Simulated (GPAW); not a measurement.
Input of a GPAW 26.7.0 run:

Contents of run.py:

```python
from ase import Atoms
from ase.filters import FrechetCellFilter
from ase.io import write
from ase.optimize import BFGS
from ase.units import GPa
from gpaw import GPAW, PW, setup_paths

setup_paths.insert(0, '.')

atoms = Atoms(['Bi', 'Te'],
              cell=[[2.4227077728, 1.3987509848, 3.3172919545],
                    [-2.4227077728, 1.3987509848, 3.3172919545],
                    [0.0, -2.7975019696, 3.3172919545]],
              scaled_positions=[[0.5, 0.5, 0.5],
                                [0.0, 0.0, 0.0]],
              pbc=True)

calc = GPAW(mode=PW(600),
            xc='PBEsol',
            kpts={'size': (5, 5, 5), 'gamma': True},
            occupations={'name': 'fermi-dirac', 'width': 0.05},
            nbands=20,
            convergence={'density': 1e-05, 'forces': 0.0001},
            maxiter=150,
            txt='gpaw.txt')
atoms.calc = calc
opt = BFGS(FrechetCellFilter(atoms, scalar_pressure=10 * GPa), trajectory='relax.traj', logfile='-')
done = opt.run(fmax=0.02, steps=60)
calc.write('gs.gpw')
write('result.traj', atoms)
print('Converged:', done)
print('Cell:', atoms.cell.cellpar().round(4))
print('Volume:', round(atoms.get_volume(), 4))
print(atoms.get_scaled_positions().round(5))
```

Potentials or basis: PAW data sets generated in the run's folder for this functional, pw.

Run with:

```console
$ gpaw-setup -f PBEsol Bi Te
$ OMP_NUM_THREADS=1 python run.py
```

(1) Predict the relaxed volume.

(2) Predict the space group after relaxing (to 0.05 Å).

(3) What does it give for the relaxed cell?

(4) Predict the band gap on the k mesh.

Results:

(1) 26.57 Å³/atom.

(2) R-3m (No. 166).

(3) a = 3.835 Å, b = 3.835 Å, c = 3.835 Å, α = 77.93°, β = 77.93°, γ = 77.93°.

(4) none (metal or under the smearing width).

Caveat: the real-space grid changes only in steps as the cell moves; the volume moved by over 15 % at a fixed basis, so the end points are rough; spin-orbit coupling is left out, which moves the levels of the heavy elements.

Timing: the PBEsol cell relaxation behind this (2 atoms in its input) took 47 s of wall time on one thread of AMD EPYC 9R45 (Zen 5). The host was shared with other jobs, which can slow a run.
